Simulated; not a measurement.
# GeNH₄ (quartet): correlated methods under varied settings at distance Ge1–H5 along a hydrogen transfer = 1.633 Å

What do other methods and options give for GeNH₄ (quartet) at this geometry, and how long do they take?

Program: an electronic-structure code, Gaussian basis. Level of theory: the settings change from run to run. These are calculated values, not measurements.

10 further runs of the same task are left out: 1 for a mislabelled method, 7 that didn't finish, 2 set aside as unsound or not needed.

### 1 The geometry

The geometry derives from fragments relaxed apart (PBE0/def2-TZVP) and kept rigid, so it is no stationary point. A hydrogen atom is moved between rigid fragments. No spin-orbit coupling is included. The filled d shell of Ge may be among the frozen orbitals whatever the setting's name suggests; the logs give the count.

6 atoms, charge 0, spin multiplicity 4.

Atoms are counted from 1 here; the program's logs count them from 0.

Bond lengths: Ge1–H2 1.534 Å, Ge1–H3 1.534 Å, Ge1–H4 1.534 Å, Ge1–H5 1.633 Å. Angles: H2–Ge1–H3 109.5°, H2–Ge1–H4 109.5°, H2–Ge1–H5 109.5°, H3–Ge1–H4 109.5°, H3–Ge1–H5 109.5°, H4–Ge1–H5 109.5°.

### 2 BCCD/cc-pVDZ

Input file in.yaml:

```yaml
crystal:
  periodic: [false, false, false]
  atoms:
    - {symbol: Ge, position_ang: [-0.505118, 0.000000, 0.000000]}
    - {symbol: H, position_ang: [-1.016568, 1.446599, 0.000000]}
    - {symbol: H, position_ang: [-1.016567, -0.723300, 1.252792]}
    - {symbol: H, position_ang: [-1.016568, -0.723299, -1.252792]}
    - {symbol: H, position_ang: [1.127882, 0.000000, 0.000000]}
    - {symbol: N, position_ang: [2.757882, 0.000000, 0.000000]}
basis:
  gaussian: {orbitals: cc-pVDZ}
magnetization: {spin_polarized: false, initial_magnetization: 3}
hamiltonian: {xc: {name: PBE}}
correlation: {method: bccd, electrons: outside_noble_gas}
```

The run is started by

```
dft run in.yaml --threads 1 --pin off --events-out ev --progress --plain --max-ram 2393MiB
```

The program printed, cut to the lines that bear on the results:

```text
Functional definition: PBE
  name "PBE"
  cite "Perdew, Burke & Ernzerhof, Phys. Rev. Lett. 77, 3865 (1996) doi:10.1103/PhysRevLett.77.3865"
  parent pbe
[...]
635 factors; integrals over basis functions are off by at most 1.5e-3 eV
[...]
mean field -58056.41896599 eV, -2133.5340449459 hartree, gradient 3.0e-6 eV, S^2 3.750000; 0 other end points of the search recorded, 0 dependent functions left out
15 core orbitals not correlated: weight in the atoms' cores, before any rotation towards them, 0.999 or more for the frozen orbitals, at most 0.000 for the correlated occupied ones
reference -58013.64753556 eV, -2131.9622238691 hartree; 8, 5 occupied and 38, 41 virtual orbitals, 635 factors
second order -5.64856555 eV of doubles, -0.55045986 eV of singles
cycle   1  -7.04309128 eV  change   -8.4e-1 eV  update   6.0e-2
[...]
cycle  10  -7.31462435 eV  change   -2.8e-6 eV  update   1.5e-5
Total energy: -58020.96215990 eV, -2132.2310313558 hartree
```

It took 2.1 s on 1 thread of Intel Xeon 6975P-C, shared host.

From the report: correlation -7.3146 eV; largest double amplitude 0.04.

### 3 BCCD/6-31G

Edit in.yaml of step 2 so:

```diff
@@ -10,5 +10,7 @@
 basis:
-  gaussian: {orbitals: cc-pVDZ}
+  gaussian: {orbitals: 6-31G}
 magnetization: {spin_polarized: false, initial_magnetization: 3}
-hamiltonian: {xc: {name: PBE}}
+hamiltonian: {xc: {name: B3LYP}}
 correlation: {method: bccd, electrons: outside_noble_gas}
+accuracy: high
+scf: {lower_state_search: full}
```

Same command.

The program printed, cut to the lines that bear on the results:

```text
Functional definition: B3LYP
  name "B3LYP"
  cite "Stephens, Devlin, Chabalowski & Frisch, J. Phys. Chem. 98, 11623 (1994) doi:10.1021/j100096a001"
  cite "Becke, Phys. Rev. A 38, 3098 (1988) doi:10.1103/PhysRevA.38.3098"
  cite "Lee, Yang & Parr, Phys. Rev. B 37, 785 (1988) doi:10.1103/PhysRevB.37.785"
  cite "Vosko, Wilk & Nusair, Can. J. Phys. 58, 1200 (1980) doi:10.1139/p80-159"
[...]
903 factors; integrals over basis functions are off by at most 5.4e-9 eV
[...]
mean field -58059.46946624 eV, -2133.6461487623 hartree, gradient 1.4e-8 eV, S^2 3.750000; 5 other end points of the search recorded, 0 dependent functions left out
[...]
15 core orbitals not correlated: weight in the atoms' cores, before any rotation towards them, 0.997 or more for the frozen orbitals, at most 0.001 for the correlated occupied ones
reference -58005.02562468 eV, -2131.6453744885 hartree; 8, 5 occupied and 23, 26 virtual orbitals, 903 factors
second order -2.82772801 eV of doubles, -0.40516935 eV of singles
cycle   1  -3.76610687 eV  change   -5.3e-1 eV  update   5.7e-2
[...]
cycle  24  -4.00753624 eV  change   4.4e-10 eV  update  7.1e-10
Total energy: -58009.03316093 eV, -2131.7926487291 hartree
```

It took 11 s on 1 thread of Intel Xeon 6975P-C, shared host.

From the report: correlation -4.0075 eV; largest double amplitude 0.05.

### 4 CCSD(T)/cc-pVDZ

Edit in.yaml of step 3 so:

```diff
@@ -10,7 +10,7 @@
 basis:
-  gaussian: {orbitals: 6-31G}
+  gaussian: {orbitals: cc-pVDZ}
 magnetization: {spin_polarized: false, initial_magnetization: 3}
-hamiltonian: {xc: {name: B3LYP}}
-correlation: {method: bccd, electrons: outside_noble_gas}
+hamiltonian: {xc: {name: PBE0}}
+correlation: {method: ccsd_t, electrons: outside_noble_gas}
 accuracy: high
-scf: {lower_state_search: full}
+output: {forces: true}
```

Launched as before.

The program printed, cut to the lines that bear on the results:

```text
Functional definition: PBE0
  name "PBE0"
  cite "Adamo & Barone, J. Chem. Phys. 110, 6158 (1999) doi:10.1063/1.478522"
  cite "Perdew, Burke & Ernzerhof, Phys. Rev. Lett. 77, 3865 (1996) doi:10.1103/PhysRevLett.77.3865"
  parent pbe
[...]
1330 factors; integrals over basis functions are off by at most 4.6e-9 eV
[...]
mean field -58058.30732770 eV, -2133.6034409588 hartree, gradient 2.8e-8 eV, S^2 3.750000; 0 other end points of the search recorded, 0 dependent functions left out
[...]
15 core orbitals not correlated: weight in the atoms' cores, before any rotation towards them, 0.999 or more for the frozen orbitals, at most 0.000 for the correlated occupied ones
reference -58014.13383206 eV, -2131.9800949358 hartree; 8, 5 occupied and 38, 41 virtual orbitals, 1330 factors
second order -5.50917966 eV of doubles, -0.33987234 eV of singles
cycle   1  -6.67481793 eV  change   -8.2e-1 eV  update   5.9e-2
[...]
cycle  22  -6.96247640 eV  change  -3.5e-11 eV  update  6.9e-10
perturbative correction -0.12120770 eV, -0.0044543007 hartree
[...]
Total energy: -58021.21751615 eV, -2132.2404155249 hartree
Atom 0 at    -0.505118     0.000000     0.000000 Å, force     0.801381    -0.000003    -0.000000 eV/Å
Atom 1 at    -1.016568     1.446599     0.000000 Å, force    -0.066320     0.181942     0.000000 eV/Å
Atom 2 at    -1.016567    -0.723300     1.252792 Å, force    -0.066319    -0.090969     0.157562 eV/Å
Atom 3 at    -1.016568    -0.723299    -1.252792 Å, force    -0.066319    -0.090969    -0.157562 eV/Å
Atom 4 at     1.127882     0.000000     0.000000 Å, force    -1.806802     0.000000    -0.000000 eV/Å
Atom 5 at     2.757882     0.000000     0.000000 Å, force     1.204379    -0.000000    -0.000000 eV/Å
Dipole moment:     0.001969     0.000000     0.000000 e Å
```

It took 18 s on 1 thread of Intel Xeon 6975P-C, shared host; peak memory 0.42 GiB.

From the report: correlation -7.0837 eV; T1 0.023; largest double amplitude 0.04. The orbitals are Kohn-Sham ones, so correlation energy and T1 don't compare with those on Hartree-Fock orbitals.

### 5 All runs side by side

Where basis and cores are those of an earlier UCCSDT(Q)/cc-pVDZ run (-58021.4036 eV), and the state is the same kind, the miss against it is given.

| level | correlated | functions | energy (eV) | from UCCSDT(Q) (meV) | time |
| --- | --- | --- | --- | --- | --- |
| BCCD/cc-pVDZ (on PBE orbitals) | outside noble gas | 61 | -58020.9622 | 441.5 | 2.1 s |
| BCCD/6-31G (on B3LYP orbitals) | outside noble gas | 46 | -58009.0332 |  | 11 s |
| CCSD(T)/cc-pVDZ (on PBE0 orbitals) | outside noble gas | 61 | -58021.2175 | 186.1 | 18 s |

### 6 Summary of results

| quantity | value |
| --- | --- |
| runs | 3 |
| quickest | BCCD/cc-pVDZ (on PBE orbitals), 2.1 s |
| slowest | CCSD(T)/cc-pVDZ (on PBE0 orbitals), 18 s |

In words: Total energies in different bases, with other cores or another treatment of relativity can't be set against each other. CCSD(T)/cc-pVDZ (on PBE0 orbitals) took 9 times as long as BCCD/cc-pVDZ (on PBE orbitals); the jobs differ in more than the method. Among the correlated runs with a miss given, it spans +186 to +441 meV. Cores frozen from Kohn-Sham orbitals shift the total energy.
